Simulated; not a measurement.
# InP: how much relativity matters

What happens to InP at a fixed cell under these changes: no relativity; spin-orbit coupling on?

The COD entry's cell or inner coordinates are ideal or old and differ from later refinements, so a difference from it is no clean test against experiment.

Method: DFT, at the level named in each step.

### 1 The starting structure

Symmetry: F-43m, No. 216, cubic system. The conventional cell has a = 5.861 Å, b = 5.861 Å, c = 5.861 Å, α = 90.00°, β = 90.00°, γ = 90.00°. Around In (site symmetry -43m) lie 4 P at 2.54 Å. Around P (site symmetry -43m) lie 4 In at 2.54 Å.

Structure file:

```cif
data_structure
_symmetry_space_group_name_H-M 'P 1'
_symmetry_Int_Tables_number 1
_cell_length_a 4.1444
_cell_length_b 4.1444
_cell_length_c 4.1444
_cell_angle_alpha 60.000
_cell_angle_beta 60.000
_cell_angle_gamma 60.000
_cell_volume 50.33
loop_
_atom_site_label
_atom_site_type_symbol
_atom_site_fract_x
_atom_site_fract_y
_atom_site_fract_z
_atom_site_occupancy
In1 In 0.00000 0.00000 0.00000 1
P1 P 0.75000 0.75000 0.75000 1
```

The geometry is a database entry used as it stands. It may stem from high pressure or temperature, or be incomplete, so it serves as a test cell.

Atoms are numbered in the order of the input: In1, P2.

### 2 No relativity, LAPW

Contents of input.yaml:

```yaml
crystal:
  lattice:
    - [0.0, 2.9305, 2.9305]
    - [2.9305, 0.0, 2.9305]
    - [2.9305, 2.9305, 0.0]
  atoms:
    - { symbol: In, position: [0.0, 0.0, 0.0] }
    - { symbol: P, position: [0.75, 0.75, 0.75] }
kpoints:
  mp_grid: { grid: [12, 12, 12] }
  band_path:
    path:
      - [0.0, 0.0, 0.0]
      - [-0.5, -0.5, 0.0]
      - [-0.375, -0.375, 0.25]
      - [-0.375, 0.0, 0.375]
      - [0.0, 0.0, 0.0]
      - [0.0, 0.0, 0.5]
      - [-0.5, -0.25, 0.25]
      - [-0.5, -0.5, 0.0]
    npoints: 5
scf:
  occupations: { method: fermi_dirac, width: 0.05 }
hamiltonian:
  xc: pbe
  pseudopotentials:
    kind: all_electron
    lapw: { basis_error: 0.001 }
    relativity: none
output:
  forces: true
  stress: true
  eigenvalues: true
```

Output:

```text
LAPW: plane waves up to 8.013 Å⁻¹, error target 1.0e-3 eV per atom; P in spheres of 1.105 Å, 13 of its electrons in bands, Dirac shells []; In in spheres of 1.432 Å, 21 of its electrons in bands, Dirac shells []
Engine: dft
Pseudopotentials: kind: all_electron
Pseudopotential: In, LAPW, valence charge 21, Schrödinger's equation, point nucleus
Pseudopotential: P, LAPW, valence charge 13, Schrödinger's equation, point nucleus
Functional definition: PBE
  parameter kappa = 0.804
  parameter beta = 0.06672455060314922
  exchange = pbe_x(kappa = kappa, mu = beta*pi^2/3)
  correlation = pbe_c(beta = beta)
Crystal: 2 atoms, lattice volume = 50.333 Å³
Basis set: ecut = 244.62784203385993 eV, 411 PW (Γ), exchange–correlation at level 2
Bands: 21, of which v1, the nominal top of the filled ones, is band 17 counted from 1 (16 counted from 0)
Symmetry: 24 space group operations
Space group: F-43m (ITA 216), of the structure as read, at distance tolerance 3.7e-5 Å
k-points: 72 of 1728 (time reversal used)
Non-local potential: In, projectors of the file, none
Non-local potential: P, projectors of the file, none
Initial density: superposition of atomic densities (chi_scale 0.1, normalization cell, long waves kept (reshape's long-wave potential 0.00 eV rms))
Initial wavefunctions: plane waves of lowest kinetic energy (no species holds an atomic orbital)
Functional: x = pbe(κ = 0.804, μ = 0.2195149727645171), c = pbe(β = 0.06672455060314922)
iter 1 solved again at ethr=4.27e-3 eV; its pass at ethr=1.00e-1 eV (dr2=1.45e0 eV) is discarded
SCF iter   1: F=—  HF=-165539.816168 eV  |F-HF|=—  |Δ(HF+E_count)|=         —  Δρ=3.88e-2  dr2=1.45e0  ethr=4.27e-3  ⟨swp⟩=2.0  Hψ=10381  notcnv=0
preconditioner: auto → none  [insulator: Δε(μ)=1.685 eV  Ē_g=14.886 eV  σ=0.050 eV  W_gap=1.00  n_scr=14 (ndim 8)  ℏωp=22.2 eV  f_vac=0.027  D(μ)=0.00/eV (n_scr^D=0)  ε∞_Penn≈3.2]
iter 2 solved again at ethr=1.94e-4 eV; its pass at ethr=4.27e-3 eV (dr2=6.58e-2 eV) is discarded
SCF iter   2: F=—  HF=-165539.369579 eV  |F-HF|=—  |Δ(HF+E_count)|=   4.47e-1  Δρ=1.25e-2  dr2=6.59e-2  ethr=1.94e-4  ⟨swp⟩=2.0  Hψ=7937  notcnv=0
SCF iter   3: F=—  HF=-165539.345155 eV  |F-HF|=—  |Δ(HF+E_count)|=         —  Δρ=6.12e-3  dr2=1.59e-2  ethr=1.94e-4  ⟨swp⟩=2.0  Hψ=4464  notcnv=0
the basis was enlarged: its passes take 940.3 KiB over the memory plan, 1 of 1 planned eigensolver slots
SCF iter   4: F=—  HF=-165539.345947 eV  |F-HF|=—  |Δ(HF+E_count)|=   7.92e-4  Δρ=1.34e-3  dr2=9.56e-4  ethr=4.68e-5  ⟨swp⟩=2.0  Hψ=4240  notcnv=0
SCF iter   5: F=—  HF=-165539.345498 eV  |F-HF|=—  |Δ(HF+E_count)|=   4.49e-4  Δρ=1.92e-4  dr2=1.71e-5  ethr=2.81e-6  ⟨swp⟩=2.2  Hψ=4194  notcnv=0
SCF iter   6: F=—  HF=-165539.345527 eV  |F-HF|=—  |Δ(HF+E_count)|=   2.87e-5  Δρ=4.19e-5  dr2=7.21e-7  ethr=5.02e-8  ⟨swp⟩=3.0  Hψ=4463  notcnv=0
SCF iter   7: F=-165539.345529 eV  HF=-165539.345529 eV  |F-HF|=8.35e-9  |Δ(HF+E_count)|=   1.74e-6  Δρ=3.20e-6  dr2=7.27e-9  ethr=2.12e-9  ⟨swp⟩=3.0  Hψ=4464  notcnv=0
SCF 1 converged in 7 iterations: F = -165539.345529 eV  dr2 = 7.27e-9
NSCF: frozen V_eff on 36 k-points
SCF converged after 7 iterations
Free energy (F): -165539.345529 eV
Harris-Foulkes:  -165539.345529 eV  (|F-HF|=8.35e-9)
Internal energy: -165539.345529 eV  (E = F + TS)
E sigma→0 (E₀):  -165539.345529 eV
Entropy (-TS):   -0.000000 eV (-0.000 meV/atom)
Fermi energy:    9.879189 eV
--- Per-component energies (eV) ---
  E_band       = -1554.284513
  E_kinetic    = 165466.446450
  E_xc         = -4870.133095
  E_electrostatic = -326135.658884  (all electrons and nuclei)
  E_smearing   = -0.000000  (= −TS)
  E_closure    = 0.000000  (closes the sum)
  E_atoms      = -165530.575421  (free atoms, spherical and without spin; not in F)
  Σ components = -165539.345529   (vs F -165539.345529, Δ=0.00e0)
  Basis errors (estimates in eV, not in F): energy 4.5e-4 per atom: plane waves 4.1e-4 (2.4e-4 summed), levels above the bands 1.8e-56, relativity 0.0e0, radial functions 4.3e-5, core shells 5.7e-8; eigenvalues (radial functions only) 1.2e-6; not estimated: angular momenta, meshes, grids; target (lapw.basis_error) 1.0e-3; muffin-tin radii P 1.105 Å, In 1.432 Å
--- Forces (eV/Å), atoms counted from 1 ---
  atom   1  In     0.00000000    -0.00000000     0.00000000
  atom   2  P     -0.00000000     0.00000000    -0.00000000
  max |Σ_I F_I| component: 9.25e-18 eV/Å
--- Stress (GPa, compression-positive) ---
        4.835487       0.000000      -0.000000
        0.000000       4.835487       0.000000
       -0.000000       0.000000       4.835487
  P = ⅓ Tr σ = 4.8355 GPa (48.355 kbar)
--- Band table (eV; the first three rows and the last of 72) ---
  k-point 0: bands = ["-157.2711", "-108.6913", "-108.6913", "-108.6913", "-96.7984", "-62.1658", "-62.1658", "-62.1658", "-5.9604", "-5.9604", "-5.9604", "-5.8282", "-5.8282", "-2.0641", "9.2008", "9.2008", "9.2008", "10.4532", "13.3784", "13.3784", "13.3784"]
  k-point 1: bands = ["-157.2711", "-108.6914", "-108.6914", "-108.6914", "-96.7984", "-62.1658", "-62.1658", "-62.1658", "-5.9653", "-5.9574", "-5.9574", "-5.8282", "-5.8282", "-1.9895", "8.4390", "9.1161", "9.1161", "10.9796", "13.4326", "13.5098", "13.5098"]
  k-point 2: bands = ["-157.2711", "-108.6914", "-108.6914", "-108.6914", "-96.7984", "-62.1659", "-62.1658", "-62.1658", "-5.9788", "-5.9497", "-5.9497", "-5.8278", "-5.8278", "-1.7716", "7.2158", "8.9079", "8.9079", "11.4077", "13.8075", "13.8075", "13.8251"]
  k-point 71: bands = ["-157.2711", "-108.6914", "-108.6914", "-108.6914", "-96.7984", "-62.1660", "-62.1660", "-62.1659", "-6.0594", "-5.9105", "-5.8771", "-5.8458", "-5.8146", "0.2040", "4.1247", "6.2658", "6.3270", "13.4068", "14.0481", "14.8195", "15.3880"]
```

It took 37 s on 1 thread, shared host.

In short: pressure 4.84 GPa; gap 1.25 eV, direct at Γ.

### 3 Spin-orbit coupling on, LAPW

Edit input.yaml of step 2 so:

```diff
@@ -25,6 +25,3 @@
   xc: pbe
-  pseudopotentials:
-    kind: all_electron
-    lapw: { basis_error: 0.001 }
-    relativity: none
+  pseudopotentials: { kind: all_electron, lapw: { basis_error: 0.001 } }
 output:
@@ -33 +30,4 @@
   eigenvalues: true
+magnetization:
+  noncollinear: true
+  spin_orbit: true
```

Output:

```text
LAPW: plane waves up to 8.013 Å⁻¹, error target 1.0e-3 eV per atom; Dirac's equation on spinors; P in spheres of 1.105 Å, 13 of its electrons in bands; In in spheres of 1.433 Å, 21 of its electrons in bands
[... 2 set-up lines as earlier in the session ...]
Pseudopotential: In, LAPW, valence charge 21, Dirac's equation, gaussian nucleus
Pseudopotential: P, LAPW, valence charge 13, Dirac's equation, gaussian nucleus
[... 5 set-up lines as earlier in the session ...]
non-collinear run that drives no moment, with spin-orbit: no starting moment large enough to seed its density (crystal.atoms[].spin), no starting occupations that ask for one, no magnetisation constraint and no magnetic field, so the semilocal B_xc is pinned to zero
Crystal: 2 atoms, lattice volume = 50.333 Å³
Basis set: ecut = 244.61952662753035 eV, 411 PW (Γ), exchange–correlation at level 2
Bands: 42, of which v1, the nominal top of the filled ones, is band 34 counted from 1 (33 counted from 0)
Symmetry: 24 space group operations + 24 with time reversal
Magnetic group: BNS 216.75 (UNI 1577), of the structure as read, at distance tolerance 3.7e-5 Å
k-points: 72 of 1728 (time reversal used)
[... 5 set-up lines as earlier in the session ...]
iter 1 solved again at ethr=3.67e-3 eV; its pass at ethr=1.00e-1 eV (dr2=1.25e0 eV) is discarded
SCF iter   1: F=—  HF=-169398.955318 eV  |F-HF|=—  |Δ(HF+E_count)|=         —  Δρ=3.64e-2  dr2=1.25e0  dr2_m=0.00e0 (ungated)  ethr=3.67e-3  |M|=0.00e0 ∫|m|=0.00e0 μB  β_m=0.30  ⟨swp⟩=2.0  Hψ=20475  notcnv=0
preconditioner: auto → none  [insulator: Δε(μ)=1.089 eV  Ē_g=14.262 eV  σ=0.050 eV  W_gap=1.00  n_scr=14 (ndim 8)  ℏωp=22.2 eV  f_vac=0.032  D(μ)=0.00/eV (n_scr^D=0)  ε∞_Penn≈3.4]
SCF iter   2: F=—  HF=-169398.581385 eV  |F-HF|=—  |Δ(HF+E_count)|=   3.74e-1  Δρ=1.75e-2  dr2=2.06e-1  dr2_m=0.00e0 (ungated)  ethr=3.67e-3  |M|=0.00e0 ∫|m|=0.00e0 μB  β_m=0.38  ⟨swp⟩=2.1  Hψ=8864  notcnv=0
SCF iter   3: F=—  HF=-169398.543379 eV  |F-HF|=—  |Δ(HF+E_count)|=   3.80e-2  Δρ=7.27e-3  dr2=2.17e-2  dr2_m=0.00e0 (ungated)  ethr=6.05e-4  |M|=0.00e0 ∫|m|=0.00e0 μB  β_m=0.56  ⟨swp⟩=2.6  Hψ=8933  notcnv=0
iter 4 solved again at ethr=1.03e-6 eV; its pass at ethr=6.37e-5 eV (dr2=3.49e-4 eV) is discarded
SCF iter   4: F=—  HF=-169398.543817 eV  |F-HF|=—  |Δ(HF+E_count)|=         —  Δρ=8.83e-4  dr2=3.48e-4  dr2_m=0.00e0 (ungated)  ethr=1.03e-6  |M|=0.00e0 ∫|m|=0.00e0 μB  β_m=0.54  ⟨swp⟩=2.0  Hψ=14768  notcnv=0
the basis was enlarged: its passes take 9.0 MiB over the memory plan, 1 of 1 planned eigensolver slots
SCF iter   5: F=—  HF=-169398.543824 eV  |F-HF|=—  |Δ(HF+E_count)|=   6.85e-6  Δρ=1.78e-4  dr2=1.14e-5  dr2_m=0.00e0 (ungated)  ethr=1.02e-6  |M|=0.00e0 ∫|m|=0.00e0 μB  β_m=0.66  ⟨swp⟩=2.8  Hψ=8449  notcnv=0
SCF iter   6: F=—  HF=-169398.543850 eV  |F-HF|=—  |Δ(HF+E_count)|=   2.60e-5  Δρ=3.63e-5  dr2=4.88e-7  dr2_m=0.00e0 (ungated)  ethr=3.36e-8  |M|=0.00e0 ∫|m|=0.00e0 μB  β_m=0.77  ⟨swp⟩=3.0  Hψ=8860  notcnv=0
SCF iter   7: F=-169398.543851 eV  HF=-169398.543851 eV  |F-HF|=2.76e-8  |Δ(HF+E_count)|=   1.14e-6  Δρ=4.41e-6  dr2=1.09e-8  dr2_m=0.00e0 (ungated)  ethr=1.43e-9  |M|=0.00e0 ∫|m|=0.00e0 μB  ⟨swp⟩=3.0  Hψ=8860  notcnv=0
SCF 1 converged in 7 iterations: F = -169398.543851 eV  dr2 = 1.09e-8
NSCF: frozen V_eff on 36 k-points
SCF converged after 7 iterations
Magnetization: |M| = 0.0000 μB,  M = (+0.0000, +0.0000, +0.0000) μB
Absolute magnetization: 0.0000 μB (∫|m|)
  site 0: m = (+0.0000, +0.0000, +0.0000) μB, |m| = 0.0000 μB  (R = 1.43 Å)
  site 1: m = (+0.0000, +0.0000, +0.0000) μB, |m| = 0.0000 μB  (R = 1.11 Å)
Free energy (F): -169398.543851 eV
Harris-Foulkes:  -169398.543851 eV  (|F-HF|=2.76e-8)
Internal energy: -169398.543849 eV  (E = F + TS)
E sigma→0 (E₀):  -169398.543850 eV
Entropy (-TS):   -0.000002 eV (-0.001 meV/atom)
Fermi energy:    9.509400 eV
--- Per-component energies (eV) ---
  E_band       = -1584.058078
  E_kinetic    = 177551.663540
  E_xc         = -4987.364772
  E_electrostatic = -341962.842617  (all electrons and nuclei)
  E_smearing   = -0.000002  (= −TS)
  E_closure    = 0.000000  (closes the sum)
  E_atoms      = -169390.172473  (free atoms, spherical and without spin; not in F)
  Σ components = -169398.543851   (vs F -169398.543851, Δ=0.00e0)
  Basis errors (estimates in eV, not in F): energy 4.5e-4 per atom: plane waves 4.1e-4 (2.4e-4 summed), levels above the bands 5.4e-59, relativity 6.9e-8, radial functions 4.5e-5, core shells 6.8e-8; eigenvalues (radial functions only) 1.1e-6; not estimated: angular momenta, meshes, grids; target (lapw.basis_error) 1.0e-3; muffin-tin radii P 1.105 Å, In 1.433 Å
--- Forces (eV/Å), atoms counted from 1 ---
  atom   1  In     0.00000000    -0.00000000    -0.00000000
  atom   2  P     -0.00000000     0.00000000     0.00000000
  max |Σ_I F_I| component: 4.39e-17 eV/Å
--- Stress (GPa, compression-positive) ---
        3.271467      -0.000000      -0.000000
       -0.000000       3.271467       0.000000
       -0.000000       0.000000       3.271467
  P = ⅓ Tr σ = 3.2715 GPa (32.715 kbar)
--- Band table (eV; the first three rows and the last of 72) ---
  k-point 0: bands = ["-158.5322", "-158.5322", "-109.6216", "-109.6216", "-108.7058", "-108.7058", "-108.7058", "-108.7058", "-105.8247", "-105.8247", "-68.9400", "-68.9400", "-62.2960", "-62.2960", "-62.2960", "-62.2960", "-5.5320", "-5.5320", "-5.5320", "-5.5320", "-4.7501", "-4.7501", "-4.6466", "-4.6466", "-4.6466", "-4.6466", "-2.4200", "-2.4200", "9.0271", "9.0271", "9.1260", "9.1260", "9.1260", "9.1260", "9.8122", "9.8122", "12.8779", "12.8779", "13.3336", "13.3336", "13.3336", "13.3336"]
  k-point 1: bands = ["-158.5322", "-158.5322", "-109.6216", "-109.6216", "-108.7058", "-108.7058", "-108.7058", "-108.7058", "-105.8247", "-105.8247", "-68.9400", "-68.9400", "-62.2960", "-62.2960", "-62.2960", "-62.2960", "-5.5336", "-5.5331", "-5.5331", "-5.5286", "-4.7511", "-4.7511", "-4.6503", "-4.6503", "-4.6470", "-4.6407", "-2.3396", "-2.3396", "8.1834", "8.1834", "8.9701", "8.9701", "9.0366", "9.0448", "10.4672", "10.4672", "12.9972", "12.9972", "13.3851", "13.3851", "13.4637", "13.4650"]
  k-point 2: bands = ["-158.5322", "-158.5322", "-109.6216", "-109.6216", "-108.7058", "-108.7058", "-108.7058", "-108.7058", "-105.8247", "-105.8247", "-68.9400", "-68.9400", "-62.2960", "-62.2960", "-62.2960", "-62.2960", "-5.5365", "-5.5365", "-5.5333", "-5.5246", "-4.7535", "-4.7535", "-4.6596", "-4.6596", "-4.6416", "-4.6307", "-2.1055", "-2.1055", "6.9152", "6.9152", "8.7465", "8.7465", "8.8242", "8.8373", "10.8983", "10.8983", "13.3831", "13.3831", "13.6856", "13.6856", "13.7593", "13.7638"]
  k-point 71: bands = ["-158.5322", "-158.5322", "-109.6216", "-109.6216", "-108.7058", "-108.7058", "-108.7058", "-108.7058", "-105.8247", "-105.8247", "-68.9401", "-68.9400", "-62.2962", "-62.2961", "-62.2961", "-62.2961", "-5.6198", "-5.5474", "-5.4909", "-5.4777", "-4.8569", "-4.6889", "-4.6700", "-4.6449", "-4.6144", "-4.6120", "0.0366", "0.0392", "3.4984", "3.5100", "6.0603", "6.1455", "6.1987", "6.2511", "13.3868", "13.3900", "13.4650", "13.4929", "14.5321", "14.7705", "15.2875", "15.3293"]
```

Run time: 2.8 min. Hardware: 1 thread, shared host.

Read from it: pressure 3.27 GPa; gap 0.69 eV, direct at Γ.

At the corners of the path (eV, zero at the valence-band top):

```tsv
point	band 31	band 32	band 33	band 34	band 35	band 36	band 37
Γ	0.00	0.00	0.00	0.00	0.69	0.69	3.75
X	-2.40	-2.40	-2.30	-2.30	1.74	1.74	2.24
U	-3.38	-3.29	-1.97	-1.96	2.33	2.34	4.35
K	-3.38	-3.29	-1.97	-1.96	2.33	2.34	4.35
Γ	0.00	0.00	0.00	0.00	0.69	0.69	3.75
L	-1.06	-1.06	-0.95	-0.95	1.47	1.47	4.69
W	-3.07	-2.98	-2.93	-2.87	4.26	4.26	4.34
X	-2.40	-2.40	-2.30	-2.30	1.74	1.74	2.24
```

### 4 Spin-orbit coupling on, PAW

Edit input.yaml of step 3 so:

```diff
@@ -25,3 +25,3 @@
   xc: pbe
-  pseudopotentials: { kind: all_electron, lapw: { basis_error: 0.001 } }
+  pseudopotentials: { kind: paw_fr }
 output:
@@ -30,2 +30,3 @@
   eigenvalues: true
+  efg: { contact_densities: true }
 magnetization:
```

Output, shortened:

```text
[...]
Pseudopotentials: kind: paw_fr
Pseudopotential: In, paw_fr, valence charge 13, recommended cutoff 420 eV (normal)#standard-fr
Pseudopotential: P, paw_fr, valence charge 5, recommended cutoff 420 eV (normal)#standard-fr
[... 1 set-up line as earlier in the session ...]
[...]
non-collinear run that drives no moment, with spin-orbit: no starting moment large enough to seed its density (crystal.atoms[].spin), no starting occupations that ask for one, no magnetisation constraint and no magnetic field, so the semilocal B_xc is pinned to zero
Crystal: 2 atoms, lattice volume = 50.333 Å³
Basis set: ecut = 420 eV, 941 PW (Γ), exchange–correlation on 60×60×60 points (8 copies of the dense FFT grid, shifted against one another)
Bands: 26, of which v1, the nominal top of the filled ones, is band 18 counted from 1 (17 counted from 0)
[... 1 set-up line as earlier in the session ...]
[...]
Free energy (F): -6355.909400 eV
[...]
E sigma→0 (E₀):  -6355.909398 eV
Entropy (-TS):   -0.000002 eV (-0.001 meV/atom)
Fermi energy:    7.407922 eV
[...]
--- Forces (eV/Å), atoms counted from 1 ---
  atom   1  In    -0.00000000     0.00000000     0.00000000
  atom   2  P      0.00000000     0.00000000     0.00000000
[...]
--- Stress (GPa, compression-positive) ---
        3.270680       0.000000      -0.000000
       -0.000000       3.270680       0.000000
       -0.000000       0.000000       3.270680
  P = ⅓ Tr σ = 3.2707 GPa (32.707 kbar)
--- PAW observables at the nuclei: V_zz in 10²¹ V/m², potentials from the cell's mean, atoms counted from 1 ---
  atom   1  In V_zz =    +0.000000   η = 0.0000   by run symmetry: forbidden
            electrostatic potential = -7942.225223 V   contact ρ = 1135865.641432 e/Å³
  atom   2  P  V_zz =    -0.000000   η = 0.0000   by run symmetry: forbidden
            electrostatic potential = -1495.260559 V   contact ρ = 16021.411108 e/Å³
--- Band table (eV; the first three rows and the last of 72) ---
[... band rows left out ...]
[...]
```

Run time: 40 s. Hardware: 1 thread, shared host.

Read from it: pressure 3.27 GPa; gap 0.69 eV, direct at Γ.

### 5 Comparison

| run | pressure (GPa) | gap (eV) | SCF cycles, all passes | time |
| --- | --- | --- | --- | --- |
| no relativity, LAPW | 4.84 | 1.25 | 7 | 37 s |
| spin-orbit coupling on, LAPW | 3.27 | 0.69 | 7 | 2.8 min |
| spin-orbit coupling on, PAW | 3.27 | 0.69 | 7 | 40 s |

Highest filled and lowest empty level at the labelled points (eV from each run's valence-band top):

```tsv
point	no relativity top	no relativity bottom	spin-orbit coupling on top	spin-orbit coupling on bottom
Γ	0.00	1.25	0.00	0.69
X	-2.27	1.71	-2.30	1.74
U	-1.90	2.46	-1.96	2.33
K	-1.90	2.46	-1.96	2.33
Γ	0.00	1.25	0.00	0.69
L	-0.94	1.96	-0.95	1.47
W	-2.87	4.21	-2.87	4.26
X	-2.27	1.71	-2.30	1.74
```

### 6 Results

| quantity | value |
| --- | --- |
| pressure, no relativity, LAPW | 4.84 GPa |
| pressure, spin-orbit coupling on, LAPW | 3.27 GPa |

What this shows: Going from no relativity to the run with spin-orbit coupling (scalar and spin-orbit effects together) moves the pressure by -1.56 GPa and the gap from 1.25 to 0.69 eV; the heaviest element has Z = 49. With spin-orbit coupling: in pressure, PAW differs from LAPW by less than 0.01 GPa and less than 0.01 eV in the gap.
